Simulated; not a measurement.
# C₈H₂₀Ge: single points with varied inputs, part 2 of 2

Gaussian basis; the settings change from run to run. Earlier steps stand in the parts before.

**8. BLYP/def2-TZVPD**

Options: density fitting with def2-universal-jkfit, D4 dispersion.

File in.yaml:

```yaml
crystal:
  periodic: [false, false, false]
  atoms:
    - {symbol: C, position_ang: [0.175442, 0.924971, -2.775400]}
    - {symbol: C, position_ang: [0.446235, 1.365758, -1.343230]}
    - {symbol: Ge, position_ang: [-0.004194, -0.000347, 0.000850]}
    - {symbol: C, position_ang: [-1.919088, -0.441267, -0.119464]}
    - {symbol: C, position_ang: [-2.835946, 0.751142, 0.117670]}
    - {symbol: C, position_ang: [0.402446, 0.700931, 1.794856]}
    - {symbol: C, position_ang: [0.095173, -0.280733, 2.917633]}
    - {symbol: C, position_ang: [1.054285, -1.627124, -0.328990]}
    - {symbol: C, position_ang: [2.558414, -1.400909, -0.257320]}
    - {symbol: H, position_ang: [0.753934, 0.034808, -3.038052]}
    - {symbol: H, position_ang: [0.434369, 1.704166, -3.498285]}
    - {symbol: H, position_ang: [-0.879393, 0.679763, -2.927882]}
    - {symbol: H, position_ang: [-0.121183, 2.271339, -1.106575]}
    - {symbol: H, position_ang: [1.500935, 1.629169, -1.215697]}
    - {symbol: H, position_ang: [-2.103262, -0.876601, -1.106685]}
    - {symbol: H, position_ang: [-2.127954, -1.235787, 0.603835]}
    - {symbol: H, position_ang: [-2.682640, 1.185029, 1.109774]}
    - {symbol: H, position_ang: [-2.658353, 1.546057, -0.612119]}
    - {symbol: H, position_ang: [-3.891971, 0.474980, 0.044873]}
    - {symbol: H, position_ang: [-0.162870, 1.628330, 1.930438]}
    - {symbol: H, position_ang: [1.458880, 0.986668, 1.813335]}
    - {symbol: H, position_ang: [0.670297, -1.204912, 2.812010]}
    - {symbol: H, position_ang: [0.331100, 0.136708, 3.900909]}
    - {symbol: H, position_ang: [-0.962285, -0.559425, 2.929693]}
    - {symbol: H, position_ang: [0.771573, -2.019792, -1.310784]}
    - {symbol: H, position_ang: [0.744883, -2.383974, 0.398658]}
    - {symbol: H, position_ang: [2.862828, -1.031537, 0.726005]}
    - {symbol: H, position_ang: [3.119148, -2.321255, -0.445180]}
    - {symbol: H, position_ang: [2.889602, -0.664052, -0.994477]}
basis:
  gaussian: {orbitals: def2-TZVPD, fitting: {mean_field: def2-universal-jkfit}}
hamiltonian: {xc: {name: BLYP}, dispersion: d4}
```

Started as:

```sh
dft run in.yaml --threads 4 --pin off --events-out ev --progress --plain --max-ram 46080MiB --backend cuda --devices 0, --max-vram 37GiB
```

Log:

```text
Functional definition: BLYP
  name "BLYP"
  cite "Becke, Phys. Rev. A 38, 3098 (1988) doi:10.1103/PhysRevA.38.3098"
  cite "Lee, Yang & Parr, Phys. Rev. B 37, 785 (1988) doi:10.1103/PhysRevB.37.785"
  parameter beta = 0.0042
  parameter a = 0.04918
  parameter b = 0.132
  parameter c = 0.2533
  parameter d = 0.349
  exchange = b88_x(beta = beta)
  correlation = lyp_c(a = a, b = b, c = c, d = d)
1226 factors; integrals over basis functions are off by at most 3.3e-1 eV
mean field evaluation 1: about -65092.4068 eV, gradient 1.5e2 eV
mean field evaluation 2: about -64986.1601 eV, gradient 2.4e2 eV
mean field evaluation 4: about -65139.8858 eV, gradient 1.5e1 eV
mean field evaluation 8: about -65140.4485 eV, gradient 2.8e-1 eV
mean field evaluation 16: about -65140.4487 eV, gradient 5.6e-5 eV
mean field -65140.44866773 eV, -2393.8673347570 hartree, gradient 5.6e-5 eV, S^2 0.000000; 0 other end points of the search recorded, 0 dependent functions left out
reference -65140.44921145 eV, -2393.8673547383 hartree; 50, 50 occupied and 480, 480 virtual orbitals, 1226 factors
Total energy: -65142.01818926 eV, -2393.9250136095 hartree
```

Wall time 4.9 s (1 × H100 (card shared with other runs) with 4 threads of AMD EPYC 7R13, shared host).

**9. wPBEh/cc-pVDZ**

This run has charge +1, multiplicity 2.

in.yaml, as its differences from that of step 8:

```diff
@@ -33,3 +33,6 @@
 basis:
-  gaussian: {orbitals: def2-TZVPD, fitting: {mean_field: def2-universal-jkfit}}
-hamiltonian: {xc: {name: BLYP}, dispersion: d4}
+  gaussian: {orbitals: cc-pVDZ}
+total_charge: 1
+magnetization: {spin_polarized: true, initial_magnetization: 1}
+hamiltonian: {xc: {name: wPBEh}}
+output: {forces: true}
```

Started as:

```sh
dft run in.yaml --threads 4 --pin off --events-out ev --progress --plain --max-ram 46080MiB --backend cpu
```

Log, cut to the lines that bear on the results:

```text
Functional definition: wPBEh
  name "wPBEh"
  cite "Heyd, Scuseria & Ernzerhof, J. Chem. Phys. 118, 8207 (2003) doi:10.1063/1.1564060"
  cite "Krukau, Vydrov, Izmaylov & Scuseria, J. Chem. Phys. 125, 224106 (2006) doi:10.1063/1.2404663"
  cite "Heyd & Scuseria, J. Chem. Phys. 120, 7274 (2004) doi:10.1063/1.1668634"
  cite "Ernzerhof & Perdew, J. Chem. Phys. 109, 3313 (1998) doi:10.1063/1.476928"
  cite "Perdew, Burke & Ernzerhof, Phys. Rev. Lett. 77, 3865 (1996) doi:10.1103/PhysRevLett.77.3865"
  parent pbe
[...]
2233 factors; integrals over basis functions are off by at most 1.2e-3 eV
197 factors; integrals over basis functions are off by at most 2.2e-7 eV
[...]
mean field -65114.77220581 eV, -2392.9237421857 hartree, gradient 7.4e-6 eV, S^2 0.754345; 12 other end points of the search recorded, 0 dependent functions left out
[...]
Atom 19 at    -0.162870     1.628330     1.930438 Å, force    -0.310332     0.285286    -0.398446 eV/Å
Atom 20 at     1.458880     0.986668     1.813335 Å, force     0.239751     0.080302    -0.039392 eV/Å
Atom 21 at     0.670297    -1.204912     2.812010 Å, force     0.199506    -0.214649     0.108770 eV/Å
Atom 22 at     0.331100     0.136708     3.900909 Å, force     0.158249     0.339130     0.217796 eV/Å
Atom 23 at    -0.962285    -0.559425     2.929693 Å, force    -0.266642    -0.042147     0.100765 eV/Å
Atom 24 at     0.771573    -2.019792    -1.310784 Å, force    -0.430827     0.182242    -0.341468 eV/Å
Atom 25 at     0.744883    -2.383974     0.398658 Å, force    -0.115003    -0.158806     0.164586 eV/Å
Atom 26 at     2.862828    -1.031537     0.726005 Å, force     0.170910    -0.019046     0.260954 eV/Å
Atom 27 at     3.119148    -2.321255    -0.445180 Å, force    -0.023444    -0.424604    -0.083117 eV/Å
Atom 28 at     2.889602    -0.664052    -0.994477 Å, force     0.150462     0.115538    -0.217115 eV/Å
Dipole moment:    -0.000211     0.000010    -0.000199 e Å
```

Wall time 56 s (4 threads of AMD EPYC 7R13, shared host).

Largest force 1.530 eV/Å, ⟨S²⟩ 0.754.

**10. BLYP/cc-pVTZ**

Set apart from the defaults: atoms shaken by 0.08 Å, high accuracy.

File in.yaml:

```yaml
crystal:
  periodic: [false, false, false]
  atoms:
    - {symbol: C, position_ang: [0.182150, 0.842306, -2.665044]}
    - {symbol: C, position_ang: [0.428981, 1.414921, -1.342036]}
    - {symbol: Ge, position_ang: [-0.050306, -0.091285, -0.034013]}
    - {symbol: C, position_ang: [-1.992638, -0.496197, -0.221323]}
    - {symbol: C, position_ang: [-2.881335, 0.678429, 0.154846]}
    - {symbol: C, position_ang: [0.374867, 0.756299, 1.783883]}
    - {symbol: C, position_ang: [0.097716, -0.374058, 2.906771]}
    - {symbol: C, position_ang: [0.927968, -1.601393, -0.253474]}
    - {symbol: C, position_ang: [2.534785, -1.434444, -0.237223]}
    - {symbol: H, position_ang: [0.775625, 0.036536, -3.067998]}
    - {symbol: H, position_ang: [0.381151, 1.708448, -3.576977]}
    - {symbol: H, position_ang: [-0.811233, 0.495239, -2.928495]}
    - {symbol: H, position_ang: [-0.030829, 2.270975, -1.131131]}
    - {symbol: H, position_ang: [1.506031, 1.644203, -1.219939]}
    - {symbol: H, position_ang: [-2.066853, -0.781443, -1.201634]}
    - {symbol: H, position_ang: [-2.156553, -1.315960, 0.605063]}
    - {symbol: H, position_ang: [-2.599557, 1.289517, 1.196566]}
    - {symbol: H, position_ang: [-2.682896, 1.551385, -0.557542]}
    - {symbol: H, position_ang: [-3.915193, 0.448734, 0.176154]}
    - {symbol: H, position_ang: [-0.091627, 1.573808, 1.815224]}
    - {symbol: H, position_ang: [1.472962, 0.963772, 1.901438]}
    - {symbol: H, position_ang: [0.531620, -1.305766, 2.719780]}
    - {symbol: H, position_ang: [0.257025, 0.187906, 3.953536]}
    - {symbol: H, position_ang: [-0.913778, -0.648316, 3.027828]}
    - {symbol: H, position_ang: [0.829062, -2.151318, -1.449206]}
    - {symbol: H, position_ang: [0.723341, -2.438170, 0.383993]}
    - {symbol: H, position_ang: [2.829071, -0.920756, 0.643117]}
    - {symbol: H, position_ang: [3.017749, -2.370757, -0.532679]}
    - {symbol: H, position_ang: [2.863339, -0.744643, -0.914249]}
basis:
  gaussian: {orbitals: cc-pVTZ}
hamiltonian: {xc: {name: BLYP}}
accuracy: high
output: {forces: true}
```

Started as:

```sh
dft run in.yaml --threads 4 --pin off --events-out ev --progress --plain --max-ram 46080MiB --backend cuda --devices 0, --max-vram 37GiB
```

Log, cut to the lines that bear on the results:

```text
Functional definition: BLYP
  name "BLYP"
  cite "Becke, Phys. Rev. A 38, 3098 (1988) doi:10.1103/PhysRevA.38.3098"
  cite "Lee, Yang & Parr, Phys. Rev. B 37, 785 (1988) doi:10.1103/PhysRevB.37.785"
[...]
10399 factors; integrals over basis functions are off by at most 7.1e-8 eV
[...]
mean field -65137.58012726 eV, -2393.7619178393 hartree, gradient 2.9e-8 eV, S^2 0.000000; 0 other end points of the search recorded, 0 dependent functions left out
[...]
reference -65137.58021898 eV, -2393.7619212098 hartree; 50, 50 occupied and 513, 513 virtual orbitals, 10399 factors
Total energy: -65137.58021898 eV, -2393.7619212098 hartree
Atom 0 at     0.182150     0.842306    -2.665044 Å, force    -0.001581     2.559453    -5.057153 eV/Å
Atom 1 at     0.428981     1.414921    -1.342036 Å, force     2.877058    -4.281665     0.642029 eV/Å
[...]
Atom 19 at    -0.091627     1.573808     1.815224 Å, force    -4.056172     6.395838     0.902635 eV/Å
Atom 20 at     1.472962     0.963772     1.901438 Å, force    -0.700552    -0.006829    -0.512471 eV/Å
Atom 21 at     0.531620    -1.305766     2.719780 Å, force     1.723366    -1.156052     0.072623 eV/Å
Atom 22 at     0.257025     0.187906     3.953536 Å, force     0.471014    -1.754188    -1.692933 eV/Å
Atom 23 at    -0.913778    -0.648316     3.027828 Å, force    -1.829196    -0.008566    -0.325488 eV/Å
Atom 24 at     0.829062    -2.151318    -1.449206 Å, force    -0.399007     1.537776     3.076885 eV/Å
Atom 25 at     0.723341    -2.438170     0.383993 Å, force    -0.521956    -0.423038     0.573723 eV/Å
Atom 26 at     2.829071    -0.920756     0.643117 Å, force     0.660567    -0.439771     1.621764 eV/Å
Atom 27 at     3.017749    -2.370757    -0.532679 Å, force     0.169842    -0.065567     0.776283 eV/Å
Atom 28 at     2.863339    -0.744643    -0.914249 Å, force     0.493734     1.904932    -2.577240 eV/Å
Dipole moment:     0.022593    -0.110112    -0.000824 e Å
```

Run time: 25 s. Hardware: 1 × H100 (card shared with other runs) with 4 threads of AMD EPYC 7R13, shared host; peak host memory 2.8 GiB.

Largest force 9.731 eV/Å, dipole 0.54 D.

**11. All runs side by side**

```csv
level,charge,multiplicity,geometry,functions,energy (eV),time
wB97/def2-TZVPD,0,1,relaxed,530,-65147.605,8.5 s
LC-wPBE/aug-pcseg-2,0,1,relaxed,887,-65133.935,16 s
PBE0/x2c-TZVPPall,1,2,shaken,576,-65713.969,22 s
revPBE0/STO-3G,1,2,relaxed,78,-64378.228,40 s
BLYP/x2c-TZVPPall,0,1,shaken,576,-65737.414,7.5 s
r2SCAN0/cc-pVDZ,0,1,relaxed,239,-65134.567,9 s
BLYP/def2-TZVPD,0,1,relaxed,530,-65142.018,4.9 s
wPBEh/cc-pVDZ,1,2,relaxed,239,-65114.772,56 s
BLYP/cc-pVTZ,0,1,shaken,563,-65137.580,25 s
```

**12. Results**

The summary covers parts 1 to 2.

| quantity | value |
| --- | --- |
| runs | 9 |
| quickest | BLYP/def2-TZVPD, 4.9 s |
| slowest | wPBEh/cc-pVDZ, 56 s |
| spread of total energies, same state and geometry | 13.7 eV |
| dipole, same state and geometry | 0.00 to 0.00 D |

Run time spans a factor of 11, from BLYP/def2-TZVPD to wPBEh/cc-pVDZ. The jobs differ in tasks and options as well as level. The totals spread over 14 eV; they can't be compared across methods or bases. At the PBE0-D4/def2-TZVP geometry and in the same state, runs without warnings or point charges leave forces up to 0.28 eV/Å (wB97/def2-TZVPD), against 9.7 eV/Å where the atoms were moved.
